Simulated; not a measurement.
# C₂H₆MgO₂: one molecule under many settings

Aim: run C₂H₆MgO₂ under a spread of inputs, and see what each costs and gives.

The runs use an electronic-structure code, Gaussian basis; the settings change from run to run.

## Step 1: The relaxed structure

The geometry comes from an earlier relaxation with PBE0-D4 in a triple-zeta def2 set; it is a stationary point, not always the lowest conformer.

SMILES `C[O][Mg][O]C`, 11 atoms, charge 0, spin multiplicity 1.

Atoms are counted from 1 here; the program's logs count them from 0.

Bond lengths: C1–O2 1.376 Å, C1–H6 1.100 Å, C1–H7 1.100 Å, C1–H8 1.100 Å, O2–Mg3 1.756 Å, Mg3–O4 1.756 Å, O4–C5 1.376 Å, C5–H9 1.100 Å, C5–H10 1.100 Å, C5–H11 1.100 Å. Angles: O2–C1–H6 111.8°, O2–C1–H7 111.8°, O2–C1–H8 111.8°, H6–C1–H7 107.1°, H6–C1–H8 107.1°, H7–C1–H8 107.1°, C1–O2–Mg3 180.0°, O2–Mg3–O4 180.0°, Mg3–O4–C5 180.0°, O4–C5–H9 111.8°, O4–C5–H10 111.8°, O4–C5–H11 111.8°, H9–C5–H10 107.1°, H9–C5–H11 107.1°, H10–C5–H11 107.1°.

## Step 2: LC-wPBE/6-31++G**

Set apart from the defaults: high accuracy.

File in.yaml:

```yaml
crystal:
  periodic: [false, false, false]
  atoms:
    - {symbol: C, position_ang: [-0.482195, -1.256252, 2.831642]}
    - {symbol: O, position_ang: [-0.267542, -0.707134, 1.588535]}
    - {symbol: Mg, position_ang: [0.005982, -0.005270, 0.001846]}
    - {symbol: O, position_ang: [0.280033, 0.695942, -1.585042]}
    - {symbol: C, position_ang: [0.494102, 1.245972, -2.827848]}
    - {symbol: H, position_ang: [0.091678, -2.183746, 2.972490]}
    - {symbol: H, position_ang: [-0.187532, -0.568740, 3.637793]}
    - {symbol: H, position_ang: [-1.541607, -1.504849, 2.990457]}
    - {symbol: H, position_ang: [-0.429000, 1.276946, -3.424753]}
    - {symbol: H, position_ang: [1.233094, 0.672357, -3.406006]}
    - {symbol: H, position_ang: [0.868487, 2.277675, -2.758512]}
basis:
  gaussian: {orbitals: "6-31++G**"}
hamiltonian: {xc: {name: LC-wPBE}}
accuracy: high
output: {forces: true}
```

On the command line:

```sh
$ dft run in.yaml --threads 4 --pin off --events-out ev --progress --plain --max-ram 10444MiB
```

Standard output:

```text
Functional definition: LC-wPBE
  name "LC-wPBE"
  cite "Vydrov & Scuseria, J. Chem. Phys. 125, 234109 (2006) doi:10.1063/1.2409292"
  cite "Heyd & Scuseria, J. Chem. Phys. 120, 7274 (2004) doi:10.1063/1.1668634"
  cite "Ernzerhof & Perdew, J. Chem. Phys. 109, 3313 (1998) doi:10.1063/1.476928"
  cite "Perdew, Burke & Ernzerhof, Phys. Rev. Lett. 77, 3865 (1996) doi:10.1103/PhysRevLett.77.3865"
  parent pbe
  parameter omega = 0.4/bohr
  exchange = pbe_x_sr(omega) + exact_x_lr(omega)
  correlation = pbe_c
2767 factors; integrals over basis functions are off by at most 1.5e-8 eV
807 factors; integrals over basis functions are off by at most 2.3e-9 eV
mean field evaluation 1: about -11696.3555 eV, gradient 7.1e1 eV
mean field evaluation 2: about -11693.5533 eV, gradient 8.5e1 eV
mean field evaluation 4: about -11706.0643 eV, gradient 2.3e0 eV
mean field evaluation 8: about -11706.1004 eV, gradient 6.9e-2 eV
mean field evaluation 16: about -11706.1004 eV, gradient 1.5e-5 eV
mean field -11706.10044217 eV, -430.1912565697 hartree, gradient 1.3e-8 eV, S^2 0.000000; 0 other end points of the search recorded, 0 dependent functions left out
the calculation of the forces begins
reference -11706.10044217 eV, -430.1912565698 hartree; 23, 23 occupied and 112, 112 virtual orbitals, 2767 factors
Total energy: -11706.10044217 eV, -430.1912565698 hartree
Atom 0 at    -0.482195    -1.256252     2.831642 Å, force    -0.050030    -0.130726     0.293664 eV/Å
Atom 1 at    -0.267542    -0.707134     1.588535 Å, force    -0.038991    -0.098591     0.224167 eV/Å
Atom 2 at     0.005982    -0.005270     0.001846 Å, force     0.000340    -0.000381    -0.000146 eV/Å
Atom 3 at     0.280033     0.695942    -1.585042 Å, force     0.038682     0.099751    -0.223808 eV/Å
Atom 4 at     0.494102     1.245972    -2.827848 Å, force     0.050022     0.128406    -0.294716 eV/Å
Atom 5 at     0.091678    -2.183746     2.972490 Å, force     0.005543     0.010007    -0.026121 eV/Å
Atom 6 at    -0.187532    -0.568740     3.637793 Å, force     0.005196     0.013434    -0.024802 eV/Å
Atom 7 at    -1.541607    -1.504849     2.990457 Å, force     0.002111     0.011271    -0.026235 eV/Å
Atom 8 at    -0.429000     1.276946    -3.424753 Å, force    -0.007118    -0.011217     0.025305 eV/Å
Atom 9 at     1.233094     0.672357    -3.406006 Å, force    -0.002429    -0.012138     0.025800 eV/Å
Atom 10 at     0.868487     2.277675    -2.758512 Å, force    -0.003326    -0.009815     0.026893 eV/Å
Dipole moment:    -0.000428     0.000535     0.000164 e Å
```

It took 6 s on 4 threads of Arm Neoverse V2, shared host; peak memory 0.56 GiB.

Largest force 0.325 eV/Å, dipole 0.00 D.

## Step 3: wB97M-V/def2-mTZVP

Changes to in.yaml since step 2:

```diff
@@ -15,5 +15,4 @@
 basis:
-  gaussian: {orbitals: "6-31++G**"}
-hamiltonian: {xc: {name: LC-wPBE}}
-accuracy: high
+  gaussian: {orbitals: def2-mTZVP}
+hamiltonian: {xc: {name: wB97M-V}}
 output: {forces: true}
```

The command is unchanged.

Standard output:

```text
Functional definition: wB97M-V
  name "wB97M-V"
  cite "Mardirossian & Head-Gordon, J. Chem. Phys. 144, 214110 (2016) doi:10.1063/1.4952647"
  cite "Becke, J. Chem. Phys. 107, 8554 (1997) doi:10.1063/1.475007"
  cite "Vydrov & Van Voorhis, J. Chem. Phys. 133, 244103 (2010) doi:10.1063/1.3521275"
  # Of w^i u^j: cxij and so on, Table III.
  parameter omega = 0.3/bohr
  parameter cx = 0.15
  parameter cx01 = 1.007
  parameter cx10 = 0.259
  parameter css00 = 0.443
  parameter css04 = -1.437
  parameter css10 = -4.535
  parameter css20 = -3.390
  parameter css43 = 4.278
  parameter cos00 = 1.000
  parameter cos10 = 1.358
  parameter cos20 = 2.924
  parameter cos21 = -8.812
  parameter cos60 = -1.390
  parameter cos61 = 9.142
  parameter b = 6.0
  parameter c = 0.01
  gx(w, u) = 1 - cx + cx01*u + cx10*w
  gss(w, u) = css00 + css04*u^4 + css10*w + css20*w^2 + css43*w^4*u^3
  gos(w, u) = cos00 + cos10*w + (cos20 + cos21*u)*w^2 + (cos60 + cos61*u)*w^6
  exchange = spin_sum(e_x_unif_sr(omega)*gx(b97_w, b97_u_x)) + cx*exact_x_sr(omega) + exact_x_lr(omega)
  correlation = spin_sum(e_c_pw_mod_same_spin*gss(b97_w, b97_u_same))
      + integral(e_c_pw_mod_opposite_spin*gos(b97_w_opposite, b97_u_opposite)) + vv10(b, c)
1142 factors; integrals over basis functions are off by at most 1.0e-3 eV
348 factors; integrals over basis functions are off by at most 1.7e-5 eV
mean field evaluation 1: about -11701.3953 eV, gradient 7.2e1 eV
mean field evaluation 2: about -11698.5454 eV, gradient 8.6e1 eV
mean field evaluation 4: about -11710.6232 eV, gradient 2.3e0 eV
mean field evaluation 8: about -11710.7517 eV, gradient 8.6e-2 eV
mean field evaluation 16: about -11710.7518 eV, gradient 1.8e-5 eV
mean field -11710.75175977 eV, -430.3621893390 hartree, gradient 1.8e-5 eV, S^2 0.000000; 0 other end points of the search recorded, 0 dependent functions left out
the calculation of the forces begins
reference -11710.75183170 eV, -430.3621919823 hartree; 23, 23 occupied and 95, 95 virtual orbitals, 1142 factors
Total energy: -11710.75183170 eV, -430.3621919823 hartree
Atom 0 at    -0.482195    -1.256252     2.831642 Å, force    -0.036193    -0.094902     0.212768 eV/Å
Atom 1 at    -0.267542    -0.707134     1.588535 Å, force     0.002806     0.007927    -0.017304 eV/Å
Atom 2 at     0.005982    -0.005270     0.001846 Å, force     0.000199    -0.000175    -0.000077 eV/Å
Atom 3 at     0.280033     0.695942    -1.585042 Å, force    -0.002771    -0.007212     0.017528 eV/Å
Atom 4 at     0.494102     1.245972    -2.827848 Å, force     0.035950     0.092711    -0.213812 eV/Å
Atom 5 at     0.091678    -2.183746     2.972490 Å, force    -0.040410     0.031791     0.038517 eV/Å
Atom 6 at    -0.187532    -0.568740     3.637793 Å, force    -0.024493    -0.058744     0.001134 eV/Å
Atom 7 at    -1.541607    -1.504849     2.990457 Å, force     0.051201    -0.006422     0.037346 eV/Å
Atom 8 at    -0.429000     1.276946    -3.424753 Å, force     0.059140     0.019185    -0.012777 eV/Å
Atom 9 at     1.233094     0.672357    -3.406006 Å, force    -0.032868     0.053463    -0.013365 eV/Å
Atom 10 at     0.868487     2.277675    -2.758512 Å, force    -0.012561    -0.037622    -0.049958 eV/Å
Dipole moment:    -0.000385     0.000478     0.000146 e Å
```

Run time: 5.5 s. Hardware: 4 threads of Arm Neoverse V2, shared host.

Largest force 0.236 eV/Å, dipole 0.00 D.

## Step 4: BHLYP/6-31++G**

Options: density fitting with def2-universal-jkfit.

Changes to in.yaml since step 3:

```diff
@@ -15,4 +15,4 @@
 basis:
-  gaussian: {orbitals: def2-mTZVP}
-hamiltonian: {xc: {name: wB97M-V}}
+  gaussian: {orbitals: "6-31++G**", fitting: {mean_field: def2-universal-jkfit}}
+hamiltonian: {xc: {name: BHLYP}}
 output: {forces: true}
```

Launched as before.

Standard output:

```text
Functional definition: BHLYP
  name "BHLYP"
  cite "Becke, J. Chem. Phys. 98, 1372 (1993) doi:10.1063/1.464304"
  cite "Becke, Phys. Rev. A 38, 3098 (1988) doi:10.1103/PhysRevA.38.3098"
  cite "Lee, Yang & Parr, Phys. Rev. B 37, 785 (1988) doi:10.1103/PhysRevB.37.785"
  parameter a = 0.5
  exchange = (1 - a)*b88_x + a*exact_x
  correlation = lyp_c
524 factors; integrals over basis functions are off by at most 2.5e-1 eV
mean field evaluation 1: about -11697.4685 eV, gradient 7.4e1 eV
mean field evaluation 2: about -11687.1444 eV, gradient 1.0e2 eV
mean field evaluation 4: about -11708.4258 eV, gradient 3.4e0 eV
mean field evaluation 8: about -11708.4527 eV, gradient 3.4e-2 eV
mean field -11708.45267199 eV, -430.2776994215 hartree, gradient 4.9e-5 eV, S^2 0.000000; 0 other end points of the search recorded, 0 dependent functions left out
the calculation of the forces begins
reference -11708.45295439 eV, -430.2777097995 hartree; 23, 23 occupied and 112, 112 virtual orbitals, 524 factors
Total energy: -11708.45295439 eV, -430.2777097995 hartree
Atom 0 at    -0.482195    -1.256252     2.831642 Å, force    -0.046586    -0.121969     0.273783 eV/Å
Atom 1 at    -0.267542    -0.707134     1.588535 Å, force    -0.044782    -0.113182     0.257447 eV/Å
Atom 2 at     0.005982    -0.005270     0.001846 Å, force     0.000379    -0.000425    -0.000155 eV/Å
Atom 3 at     0.280033     0.695942    -1.585042 Å, force     0.044354     0.114581    -0.257006 eV/Å
Atom 4 at     0.494102     1.245972    -2.827848 Å, force     0.046495     0.119528    -0.274918 eV/Å
Atom 5 at     0.091678    -2.183746     2.972490 Å, force    -0.108254     0.198498    -0.060671 eV/Å
Atom 6 at    -0.187532    -0.568740     3.637793 Å, force    -0.052712    -0.121402    -0.192560 eV/Å
Atom 7 at    -1.541607    -1.504849     2.990457 Å, force     0.215319     0.063861    -0.064385 eV/Å
Atom 8 at    -0.429000     1.276946    -3.424753 Å, force     0.176577    -0.020205     0.151171 eV/Å
Atom 9 at     1.233094     0.672357    -3.406006 Å, force    -0.151431     0.099928     0.147923 eV/Å
Atom 10 at     0.868487     2.277675    -2.758512 Å, force    -0.079358    -0.219212     0.019371 eV/Å
Dipole moment:    -0.000428     0.000541     0.000167 e Å
```

Run time: 1.6 s. Hardware: 4 threads of Arm Neoverse V2, shared host.

Largest force 0.303 eV/Å, dipole 0.00 D.

## Step 5: BLYP/ANO-RCC-VTZP

Options: charge +1, multiplicity 2, restricted open-shell orbitals, D3(BJ) with three-body dispersion.

Changes to in.yaml since step 4:

```diff
@@ -15,4 +15,5 @@
 basis:
-  gaussian: {orbitals: "6-31++G**", fitting: {mean_field: def2-universal-jkfit}}
-hamiltonian: {xc: {name: BHLYP}}
-output: {forces: true}
+  gaussian: {orbitals: ANO-RCC-VTZP}
+total_charge: 1
+magnetization: {spin_polarized: false, initial_magnetization: 1}
+hamiltonian: {xc: {name: BLYP}, dispersion: d3bjatm}
```

Launched as before.

Standard output:

```text
Functional definition: BLYP
  name "BLYP"
  cite "Becke, Phys. Rev. A 38, 3098 (1988) doi:10.1103/PhysRevA.38.3098"
  cite "Lee, Yang & Parr, Phys. Rev. B 37, 785 (1988) doi:10.1103/PhysRevB.37.785"
  parameter beta = 0.0042
  parameter a = 0.04918
  parameter b = 0.132
  parameter c = 0.2533
  parameter d = 0.349
  exchange = b88_x(beta = beta)
  correlation = lyp_c(a = a, b = b, c = c, d = d)
1566 factors; their error is unknown
mean field evaluation 1: about -11689.3036 eV, gradient 1.2e2 eV
mean field evaluation 2: about -11521.9502 eV, gradient 2.5e2 eV
mean field evaluation 4: about -11708.9839 eV, gradient 5.7e1 eV
mean field evaluation 8: about -11714.8284 eV, gradient 2.3e1 eV
mean field evaluation 16: about -11717.2594 eV, gradient 1.9e-2 eV
mean field evaluation 32: about -11717.2148 eV, gradient 5.5e-5 eV
mean field evaluation 64: about -11717.2146 eV, gradient 2.5e-3 eV
mean field evaluation 96: about -11717.2046 eV, gradient 1.3e0 eV
mean field evaluation 128: about -11676.0326 eV, gradient 8.0e1 eV
mean field evaluation 160: about -11717.2141 eV, gradient 2.3e-1 eV
mean field -11717.21481394 eV, -430.5997021989 hartree, gradient 9.3e-6 eV, S^2 0.750000; 9 other end points of the search recorded, 0 dependent functions left out
reference -11717.21539853 eV, -430.5997236820 hartree; 23, 22 occupied and 215, 216 virtual orbitals, 1566 factors
Total energy: -11717.53914194 eV, -430.6116210329 hartree
Relativity: scalar
```

Wall time 98 s (4 threads of Arm Neoverse V2, shared host); peak memory 1.1 GiB.

## Step 6: SVWN5/aug-cc-pVDZ

Changes to in.yaml since step 5:

```diff
@@ -15,5 +15,4 @@
 basis:
-  gaussian: {orbitals: ANO-RCC-VTZP}
-total_charge: 1
-magnetization: {spin_polarized: false, initial_magnetization: 1}
-hamiltonian: {xc: {name: BLYP}, dispersion: d3bjatm}
+  gaussian: {orbitals: aug-cc-pVDZ}
+hamiltonian: {xc: {name: SVWN5}}
+output: {forces: true}
```

Launched as before.

Standard output:

```text
Functional definition: SVWN5
  name "SVWN5"
  cite "Dirac, Proc. Camb. Phil. Soc. 26, 376 (1930) doi:10.1017/S0305004100016108"
  cite "Slater, Phys. Rev. 81, 385 (1951) doi:10.1103/PhysRev.81.385"
  cite "Vosko, Wilk & Nusair, Can. J. Phys. 58, 1200 (1980) doi:10.1139/p80-159"
  exchange = slater_x
  correlation = vwn5_c
1519 factors; their error is unknown
mean field evaluation 1: about -11614.8069 eV, gradient 1.0e2 eV
mean field evaluation 2: about -11379.5725 eV, gradient 2.7e2 eV
mean field evaluation 4: about -11635.5425 eV, gradient 2.5e1 eV
mean field evaluation 8: about -11636.9348 eV, gradient 1.6e-1 eV
mean field evaluation 16: about -11636.8852 eV, gradient 7.2e-5 eV
mean field -11636.88516664 eV, -427.6476421099 hartree, gradient 7.2e-5 eV, S^2 0.000000; 0 other end points of the search recorded, 0 dependent functions left out
the calculation of the forces begins
reference -11636.88526683 eV, -427.6476457917 hartree; 23, 23 occupied and 150, 150 virtual orbitals, 1519 factors
Total energy: -11636.88526683 eV, -427.6476457917 hartree
Atom 0 at    -0.482195    -1.256252     2.831642 Å, force     0.089397     0.226510    -0.514573 eV/Å
Atom 1 at    -0.267542    -0.707134     1.588535 Å, force    -0.007753    -0.018650     0.043267 eV/Å
Atom 2 at     0.005982    -0.005270     0.001846 Å, force     0.000360    -0.000382    -0.000143 eV/Å
Atom 3 at     0.280033     0.695942    -1.585042 Å, force     0.007451     0.019716    -0.042945 eV/Å
Atom 4 at     0.494102     1.245972    -2.827848 Å, force    -0.089026    -0.228839     0.513609 eV/Å
Atom 5 at     0.091678    -2.183746     2.972490 Å, force     0.267635    -0.441994     0.079260 eV/Å
Atom 6 at    -0.187532    -0.568740     3.637793 Å, force     0.136474     0.318115     0.392391 eV/Å
Atom 7 at    -1.541607    -1.504849     2.990457 Å, force    -0.501086    -0.122655     0.087639 eV/Å
Atom 8 at    -0.429000     1.276946    -3.424753 Å, force    -0.432818     0.020673    -0.293872 eV/Å
Atom 9 at     1.233094     0.672357    -3.406006 Å, force     0.350533    -0.263560    -0.284540 eV/Å
Atom 10 at     0.868487     2.277675    -2.758512 Å, force     0.178832     0.491066     0.019908 eV/Å
Dipole moment:    -0.000345     0.000414     0.000125 e Å
```

Run time: 1.4 s. Hardware: 4 threads of Arm Neoverse V2, shared host.

Largest force 0.569 eV/Å, dipole 0.00 D.

## Step 7: LC-wPBE/aug-pcseg-2

This run has charge +1, multiplicity 2, relativity set to none.

Changes to in.yaml since step 6:

```diff
@@ -15,4 +15,5 @@
 basis:
-  gaussian: {orbitals: aug-cc-pVDZ}
-hamiltonian: {xc: {name: SVWN5}}
-output: {forces: true}
+  gaussian: {orbitals: aug-pcseg-2}
+total_charge: 1
+magnetization: {spin_polarized: true, initial_magnetization: 1}
+hamiltonian: {xc: {name: LC-wPBE}, pseudopotentials: {relativity: none}}
```

The command is unchanged.

Standard output:

```text
Functional definition: LC-wPBE
  name "LC-wPBE"
  cite "Vydrov & Scuseria, J. Chem. Phys. 125, 234109 (2006) doi:10.1063/1.2409292"
  cite "Heyd & Scuseria, J. Chem. Phys. 120, 7274 (2004) doi:10.1063/1.1668634"
  cite "Ernzerhof & Perdew, J. Chem. Phys. 109, 3313 (1998) doi:10.1063/1.476928"
  cite "Perdew, Burke & Ernzerhof, Phys. Rev. Lett. 77, 3865 (1996) doi:10.1103/PhysRevLett.77.3865"
  parent pbe
  parameter omega = 0.4/bohr
  exchange = pbe_x_sr(omega) + exact_x_lr(omega)
  correlation = pbe_c
1434 factors; their error is unknown
888 factors; integrals over basis functions are off by at most 2.6e-5 eV
mean field evaluation 1: about -11684.8339 eV, gradient 6.4e1 eV
mean field evaluation 2: about -11680.3301 eV, gradient 7.5e1 eV
mean field evaluation 4: about -11699.3426 eV, gradient 3.1e0 eV
mean field evaluation 8: about -11699.4069 eV, gradient 2.7e-1 eV
mean field evaluation 16: about -11699.3519 eV, gradient 3.4e-3 eV
mean field evaluation 32: about -11699.3608 eV, gradient 3.6e-4 eV
mean field evaluation 64: about -11699.3608 eV, gradient 2.9e-3 eV
mean field evaluation 96: about -11699.3493 eV, gradient 8.7e-2 eV
mean field evaluation 128: about -11699.3609 eV, gradient 1.4e-2 eV
mean field -11699.36087247 eV, -429.9435819515 hartree, gradient 4.1e-6 eV, S^2 0.756588; 12 other end points of the search recorded, 0 dependent functions left out
reference -11699.36087248 eV, -429.9435819519 hartree; 23, 22 occupied and 327, 328 virtual orbitals, 1434 factors
Total energy: -11699.36087248 eV, -429.9435819519 hartree
```

It took 4.5 min on 4 threads of Arm Neoverse V2, shared host; peak memory 2 GiB.

⟨S²⟩ 0.757.

## Step 8: SPW92/x2c-TZVPPall

This run has multiplicity 3.

Changes to in.yaml since step 7:

```diff
@@ -15,5 +15,5 @@
 basis:
-  gaussian: {orbitals: aug-pcseg-2}
-total_charge: 1
-magnetization: {spin_polarized: true, initial_magnetization: 1}
-hamiltonian: {xc: {name: LC-wPBE}, pseudopotentials: {relativity: none}}
+  gaussian: {orbitals: x2c-TZVPPall}
+magnetization: {spin_polarized: true, initial_magnetization: 2}
+hamiltonian: {xc: {name: SPW92}}
+output: {forces: true}
```

Launched as before.

Standard output:

```text
Functional definition: SPW92
  name "SPW92"
  cite "Dirac, Proc. Camb. Phil. Soc. 26, 376 (1930) doi:10.1017/S0305004100016108"
  cite "Slater, Phys. Rev. 81, 385 (1951) doi:10.1103/PhysRev.81.385"
  cite "Perdew & Wang, Phys. Rev. B 45, 13244 (1992) doi:10.1103/PhysRevB.45.13244"
  exchange = slater_x
  correlation = pw_c
1304 factors; their error is unknown
mean field evaluation 1: about -11630.7564 eV, gradient 6.1e1 eV
mean field evaluation 2: about -11563.7946 eV, gradient 1.4e2 eV
mean field evaluation 4: about -11638.7412 eV, gradient 3.9e1 eV
mean field evaluation 8: about -11644.1658 eV, gradient 1.8e1 eV
mean field evaluation 16: about -11646.8093 eV, gradient 4.6e-2 eV
mean field evaluation 32: about -11646.7832 eV, gradient 1.7e-4 eV
mean field evaluation 64: about -11646.7831 eV, gradient 1.1e-2 eV
mean field evaluation 96: about -11646.7830 eV, gradient 2.8e-6 eV
mean field evaluation 128: about -11646.7819 eV, gradient 3.3e-1 eV
mean field -11646.78316904 eV, -428.0113869891 hartree, gradient 6.1e-10 eV, S^2 2.001312; 7 other end points of the search recorded, 0 dependent functions left out
the calculation of the forces begins
reference -11646.78322104 eV, -428.0113889001 hartree; 24, 22 occupied and 216, 218 virtual orbitals, 1304 factors
Total energy: -11646.78322104 eV, -428.0113889001 hartree
Relativity: scalar
Atom 0 at    -0.482195    -1.256252     2.831642 Å, force     0.930800     0.474166    -0.740264 eV/Å
Atom 1 at    -0.267542    -0.707134     1.588535 Å, force    -0.632432    -1.186852     2.608636 eV/Å
Atom 2 at     0.005982    -0.005270     0.001846 Å, force    -0.012674    -0.000766    -0.002455 eV/Å
Atom 3 at     0.280033     0.695942    -1.585042 Å, force     0.287510     1.128236    -2.694492 eV/Å
Atom 4 at     0.494102     1.245972    -2.827848 Å, force     0.588836    -0.218984     1.115443 eV/Å
Atom 5 at     0.091678    -2.183746     2.972490 Å, force    -0.018747    -0.381403    -0.116531 eV/Å
Atom 6 at    -0.187532    -0.568740     3.637793 Å, force    -0.139497     0.326552     0.175405 eV/Å
Atom 7 at    -1.541607    -1.504849     2.990457 Å, force    -0.455139    -0.055898    -0.063207 eV/Å
Atom 8 at    -0.429000     1.276946    -3.424753 Å, force    -0.433530    -0.073617    -0.147398 eV/Å
Atom 9 at     1.233094     0.672357    -3.406006 Å, force     0.014559    -0.357968    -0.209946 eV/Å
Atom 10 at     0.868487     2.277675    -2.758512 Å, force    -0.129685     0.346534     0.074809 eV/Å
Dipole moment:    -0.039044    -0.006641    -0.009756 e Å
```

Run time: 27 s. Hardware: 4 threads of Arm Neoverse V2, shared host; peak memory 0.65 GiB.

Largest force 2.935 eV/Å, dipole 0.20 D, ⟨S²⟩ 2.001.

## Step 9: All runs side by side

```
              level  charge  multiplicity  geometry  functions  energy (eV)     time
  LC-wPBE/6-31++G**       0             1   relaxed        135   -11706.100      6 s
 wB97M-V/def2-mTZVP       0             1   relaxed        118   -11710.752    5.5 s
    BHLYP/6-31++G**       0             1   relaxed        135   -11708.453    1.6 s
  BLYP/ANO-RCC-VTZP       1             2   relaxed        238   -11717.539     98 s
  SVWN5/aug-cc-pVDZ       0             1   relaxed        173   -11636.885    1.4 s
LC-wPBE/aug-pcseg-2       1             2   relaxed        350   -11699.361  4.5 min
 SPW92/x2c-TZVPPall       0             3   relaxed        240   -11646.783     27 s
```

## Step 10: Results

```
                                         quantity                         value
                                             runs                             7
                                         quickest      SVWN5/aug-cc-pVDZ, 1.4 s
                                          slowest  LC-wPBE/aug-pcseg-2, 4.5 min
spread of total energies, same state and geometry                       73.9 eV
                  dipole, same state and geometry                0.00 to 0.00 D
```

**Reading.** LC-wPBE/aug-pcseg-2 took 197 times as long as SVWN5/aug-cc-pVDZ. The jobs differ in tasks and options as well as level. Total energies at one charge and spin differ by 74 eV between levels, so only differences within one level mean anything. At the PBE0-D4/def2-TZVP geometry and in the same state, runs without warnings or point charges leave forces up to 0.57 eV/Å (SVWN5/aug-cc-pVDZ).
